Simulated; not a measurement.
# BaTiO3: response to strain, part 2 of 2

BaTiO3 is deformed so: equal xx and yy strain of +1 %. What stress and forces result, by LAPW, PAW and all-electron datasets made for the crystal?

DFT LDA; a database cell (COD). «Crystal datasets» are all-electron PAW datasets made for this crystal.

### Step 5. Datasets made for this crystal

Contents of input.yaml:

```yaml
crystal:
  lattice:
    - [4.047373, 0.0, 0.0]
    - [0.0, 4.047373, 0.0]
    - [0.0, 0.0, 4.0073]
  atoms:
    - { symbol: Ba, position: [0.5, 0.5, 0.5] }
    - { symbol: Ti, position: [0.0, 0.0, 0.0] }
    - { symbol: O, position: [0.5, 0.0, 0.0] }
    - { symbol: O, position: [0.0, 0.5, 0.0] }
    - { symbol: O, position: [0.0, 0.0, 0.5] }
kpoints:
  mp_grid: { grid: [8, 8, 8] }
scf:
  occupations: { method: fermi_dirac, width: 0.05 }
hamiltonian:
  xc: lda
  pseudopotentials: { kind: all_electron, datasets: crystal }
output:
  forces: true
  stress: true
  eigenvalues: true
  efg: { contact_densities: true }
```

Run with:

```bash
dft run input.yaml --threads 2 --pin off --max-ram 8192MiB --backend cpu --events-out ev --progress --plain --runs-dir out
```

What it wrote:

```text
hamiltonian.pseudopotentials.datasets: crystal makes datasets for this crystal and solves the spheres of its atoms anew in each pass: cutoff 500.0 eV, the density's 2000.0 eV; for an error of 0.50 meV an atom under PBE, 2.5 meV for the cell; an energy difference from a run of another recipe may be off by several times the error for the cell, under r2SCAN by more, where some 0.1 meV an atom stays at smaller errors; O in spheres of 0.926 Å, 6 of its electrons in bands; Ti in spheres of 1.074 Å, 12 of its electrons in bands; Ba in spheres of 1.376 Å, 10 of its electrons in bands
Ba: output.efg is read without spin–orbit coupling, which moves field gradients at and beside such atoms by some per cent and up to a factor of two; PAW files take it under magnetization.noncollinear and magnetization.spin_orbit
Engine: dft
Pseudopotentials: kind: all_electron
Pseudopotential: Ba, paw, valence charge 10, recommended cutoff 500 eV (normal), Koelling and Harmon's equation, gaussian nucleus
Pseudopotential: Ti, paw, valence charge 12, recommended cutoff 500 eV (normal), Koelling and Harmon's equation, gaussian nucleus
Pseudopotential: O, paw, valence charge 6, recommended cutoff 500 eV (normal), Koelling and Harmon's equation, gaussian nucleus
Functional definition: SPW92
  exchange = slater_x
  correlation = pw_c
Crystal: 5 atoms, lattice volume = 65.644 Å³
Basis set: ecut = 500 eV, 1703 PW (Γ)
Bands: 25, of which v1, the nominal top of the filled ones, is band 20 counted from 1 (19 counted from 0)
Symmetry: 16 space group operations
Space group: P4/mmm (ITA 123), of the structure as read, at distance tolerance 4.0e-5 Å
k-points: 75 of 512
Non-local potential: Ba, projectors of the file, l = 0: 2, l = 1: 2, l = 2: 2, l = 3: 2
Non-local potential: Ti, projectors of the file, l = 0: 2, l = 1: 2, l = 2: 2
Non-local potential: O, projectors of the file, l = 0: 1, l = 1: 2
PAW form: soft (Blöchl's): semilocal exchange-correlation on the pseudo side does not see the compensation charge
PAW one-centre angular grid: Ba, 194 points (default); XC on its mesh's 1851 points in the sphere
PAW one-centre angular grid: Ti, 590 points (default); XC on its mesh's 1869 points in the sphere
PAW one-centre angular grid: O, 110 points (default); XC on its mesh's 1919 points in the sphere
Initial density: superposition of atomic densities (neutral atoms: chi_scale 0, normalization atom)
Initial wavefunctions: pseudopotential atomic-orbital guess
Functional: x = slater, c = lda
iter 1 solved again at ethr=6.19e-2 eV; its pass at ethr=1.00e-1 eV (dr2=2.47e1 eV) is discarded
SCF iter   1: F=—  HF=-250509.904568 eV  |F-HF|=—  |Δ(HF+E_count)|=         —  Δρ=1.86e-1  dr2=2.47e1  ethr=6.19e-2  ⟨swp⟩=2.4  Hψ=9329  notcnv=0
preconditioner: auto → Resta (q_TF=auto, 2.512 Å⁻¹)  ε∞=3.5  [insulator: Δε(μ)=5.807 eV  Ē_g=17.770 eV  σ=0.050 eV  W_gap=1.00  n_scr=18 (ndim 8)  ℏωp=28.3 eV  f_vac=0.000  D(μ)=0.00/eV (n_scr^D=0)  ε∞_Penn≈3.5]
SCF iter   2: F=—  HF=-250504.907754 eV  |F-HF|=—  |Δ(HF+E_count)|=    5.00e0  Δρ=1.09e-1  dr2=5.56e0  ethr=6.18e-2  ⟨swp⟩=4.2  Hψ=5013  notcnv=1  defer=8
SCF iter   3: F=—  HF=-250504.162491 eV  |F-HF|=—  |Δ(HF+E_count)|=   7.45e-1  Δρ=3.27e-2  dr2=7.88e-1  ethr=1.39e-2  ⟨swp⟩=3.2  Hψ=4474  notcnv=0  defer=12
SCF iter   4: F=—  HF=-250504.120200 eV  |F-HF|=—  |Δ(HF+E_count)|=   4.23e-2  Δρ=3.46e-2  dr2=9.39e-1  ethr=1.97e-3  ⟨swp⟩=4.3  Hψ=4945  notcnv=0  defer=6
SCF iter   5: F=—  HF=-250504.021767 eV  |F-HF|=—  |Δ(HF+E_count)|=   9.84e-2  Δρ=1.97e-2  dr2=3.19e-1  ethr=1.97e-3  ⟨swp⟩=2.1  Hψ=3763  notcnv=0  defer=3
iter 6 solved again at ethr=1.03e-5 eV; its pass at ethr=7.97e-4 eV (dr2=4.12e-3 eV) is discarded
SCF iter   6: F=—  HF=-250503.972723 eV  |F-HF|=—  |Δ(HF+E_count)|=   4.90e-2  Δρ=2.02e-3  dr2=3.80e-3  ethr=1.03e-5  ⟨swp⟩=4.1  Hψ=9967  notcnv=0  defer=5
SCF iter   7: F=—  HF=-250503.972034 eV  |F-HF|=—  |Δ(HF+E_count)|=   6.90e-4  Δρ=3.46e-4  dr2=9.00e-5  ethr=9.49e-6  ⟨swp⟩=2.3  Hψ=3457  notcnv=0  defer=12
SCF iter   8: F=—  HF=-250503.972056 eV  |F-HF|=—  |Δ(HF+E_count)|=   2.21e-5  Δρ=4.29e-4  dr2=1.03e-4  ethr=2.25e-7  ⟨swp⟩=4.1  Hψ=4972  notcnv=0  defer=3
SCF iter   9: F=—  HF=-250503.972037 eV  |F-HF|=—  |Δ(HF+E_count)|=   1.89e-5  Δρ=1.04e-4  dr2=1.01e-5  ethr=2.25e-7  ⟨swp⟩=3.1  Hψ=3908  notcnv=0  defer=4
SCF iter  10: F=—  HF=-250503.972037 eV  |F-HF|=—  |Δ(HF+E_count)|=   7.78e-8  Δρ=6.38e-5  dr2=3.70e-6  ethr=2.53e-8  ⟨swp⟩=2.4  Hψ=3427  notcnv=0  defer=4
SCF iter  11: F=—  HF=-250503.972036 eV  |F-HF|=—  |Δ(HF+E_count)|=   5.02e-7  Δρ=2.47e-5  dr2=5.59e-7  ethr=9.26e-9  ⟨swp⟩=2.5  Hψ=3431  notcnv=0  defer=3
SCF iter  12: F=-250503.972037 eV  HF=-250503.972037 eV  |F-HF|=1.98e-9  |Δ(HF+E_count)|=   2.54e-7  Δρ=2.10e-6  dr2=2.11e-9  ethr=1.40e-9  ⟨swp⟩=3.5  Hψ=3735  notcnv=0  defer=3
SCF 1 converged in 12 iterations: F = -250503.972036 eV  dr2 = 2.11e-9
  Residual-converged pass: ⟨swp⟩=5.0  Hψ=6549  notcnv=0  max |occ|·‖R‖ = 6.5e-6 eV (tolerance 6.7e-6 eV)  dr2=2.94e-9  dr2_onsite=1.32e-9  max |Δocc| = 1.4e-10
SCF converged after 12 iterations
Free energy (F): -250503.972036 eV
Harris-Foulkes:  -250503.972036 eV  (|F-HF|=1.98e-9)
Internal energy: -250503.972036 eV  (E = F + TS)
E sigma→0 (E₀):  -250503.972036 eV
Past the cutoff: the bands carry plane waves up to 1.75 times it, of which those up to 1.5 times it add -0.000047 eV an atom, each by itself; the spheres take 0.000065 eV an atom off the energy for waves past 1.75 times it
By the cutoff:   a pressure is off by up to 0.005 GPa (1.2 times the spheres' own share and the shells' term, over an atom's volume, and 0.004 GPa: a bound that held against runs at twice the plane waves)
Past the cutoffs: a stress includes 0.0008 GPa for waves and charges beyond them, in addition to the slope of what the spheres take
In the spheres:  the bands' charges fall short by 1.6e-6 e at most (sound up to 1e-3)
Fermi energy:    12.361065 eV
--- Per-component energies (eV) ---
  The terms above E_closure are by the made datasets' own strengths, without shells solved beside the bands.
--- Forces (eV/Å), atoms counted from 1 ---
  atom   1  Ba     0.00000000    -0.00000000     0.00000000
  atom   2  Ti    -0.00000000     0.00000000     0.00000000
  atom   3  O     -0.00000000     0.00000000     0.00000000
  atom   4  O      0.00000000    -0.00000000     0.00000000
  atom   5  O     -0.00000000    -0.00000000     0.00000000
  max |Σ_I F_I| component: 8.48e-30 eV/Å
--- Stress (GPa, compression-positive) ---
      -12.803817       0.000000       0.000000
        0.000000     -12.803817       0.000000
        0.000000       0.000000     -11.184698
  P = ⅓ Tr σ = -12.2641 GPa (-122.641 kbar)
--- PAW observables at the nuclei: V_zz in 10²¹ V/m², potentials from the cell's mean, atoms counted from 1 ---
  atom   1  Ba V_zz =    -0.121140   η = 0.0000   by run symmetry: allowed
            electrostatic potential = -9622.710325 V   contact ρ = 2057075.114830 e/Å³
  atom   2  Ti V_zz =    -0.885196   η = 0.0000   by run symmetry: allowed
            electrostatic potential = -2526.128001 V   contact ρ = 56471.450456 e/Å³
  atom   3  O  V_zz =    +2.514919   η = 0.1268   by run symmetry: allowed
            electrostatic potential = -625.110974 V   contact ρ = 2125.797319 e/Å³
  atom   4  O  V_zz =    +2.514919   η = 0.1268   by run symmetry: allowed
            electrostatic potential = -625.110974 V   contact ρ = 2125.797319 e/Å³
  atom   5  O  V_zz =    +2.065317   η = 0.0000   by run symmetry: allowed
            electrostatic potential = -625.084063 V   contact ρ = 2125.811293 e/Å³
--- Band table (eV; the first three rows and the last of 75) ---
  k-point 0: bands = ["-44.5127", "-21.0471", "-21.0413", "-21.0413", "-13.1289", "-4.9998", "-4.3065", "-4.2656", "1.7080", "1.7080", "1.7416", "9.2102", "9.2102", "9.2297", "10.4015", "10.4015", "10.4353", "11.3731", "11.3731", "11.3839", "13.1664", "13.1834"]
  k-point 1: bands = ["-44.5126", "-21.0547", "-21.0410", "-21.0410", "-13.1126", "-4.9953", "-4.3046", "-4.2604", "1.7324", "1.7324", "1.7993", "8.9654", "9.1734", "9.1734", "10.2159", "10.2159", "10.3018", "10.9963", "11.2570", "11.2570", "13.1851", "13.5086"]
  k-point 2: bands = ["-44.5122", "-21.0731", "-21.0403", "-21.0403", "-13.0729", "-5.0367", "-4.2479", "-4.2378", "1.7929", "1.7929", "1.9362", "8.3421", "9.0500", "9.0500", "9.8845", "9.8845", "10.0109", "10.3081", "11.0470", "11.0470", "13.2314", "14.1588"]
  k-point 74: bands = ["-44.5100", "-21.0936", "-21.0816", "-21.0816", "-12.8874", "-4.0881", "-4.0572", "-4.0572", "0.9953", "1.0302", "1.0302", "7.0455", "7.7131", "7.7993", "9.1083", "9.1083", "9.2037", "11.4884", "11.5127", "11.5127", "15.5217", "15.5682"]
```

Run time: 27 s. Hardware: 2 threads of Arm Neoverse V1, shared host; peak memory 1.1 GiB.

Result: pressure -12.26 GPa; gap on the k mesh 1.65 eV; Vzz Ba1 -0.12 (η = 0.00), Ti2 -0.89 (η = 0.00), O3 2.51 (η = 0.13), O5 2.07 (η = 0.00) (10²¹ V/m²).

### Step 6. Stress and forces compared

Stress (GPa, compression positive):

| method | xx | yy | zz | yz | xz | xy |
| --- | --- | --- | --- | --- | --- | --- |
| LAPW | -12.80 | -12.80 | -11.18 | 0.00 | 0.00 | 0.00 |
| PAW | -12.90 | -12.90 | -11.29 | 0.00 | 0.00 | 0.00 |
| crystal datasets | -12.80 | -12.80 | -11.18 | 0.00 | 0.00 | 0.00 |

```
          method  pressure (GPa)  gap on the k mesh (eV)  Vzz Ba1 (10²¹ V/m²)  Vzz Ti2 (10²¹ V/m²)  Vzz O3 (10²¹ V/m²)  SCF cycles, all passes
            LAPW          -12.26                    1.65                    –                    –                   –                      13
             PAW          -12.37                    1.66                -0.13                -0.89                2.62                       6
crystal datasets          -12.26                    1.65                -0.12                -0.89                2.51                      12
```

### Step 7. What came out

What follows sums up all 2 parts.

| quantity | value |
| --- | --- |
| pressure | LAPW -12.26, PAW -12.37, crystal datasets -12.26 GPa |
| largest shear or deviatoric stress (LAPW) | 1.08 GPa |

**Reading.** The largest part of the stress beyond the pressure is 1.08 GPa in size, in the zz component; the atoms are carried along and not relaxed. No run of the undeformed cell stands beside it, so the pressure holds what the given cell had before the change. PAW: stress within 0.11 GPa of LAPW. Crystal datasets: stress within 0.01 GPa of LAPW. Spin-orbit coupling is left out, though the cell holds Ba; in elements this heavy it can shift bands and gaps by tenths of an eV.
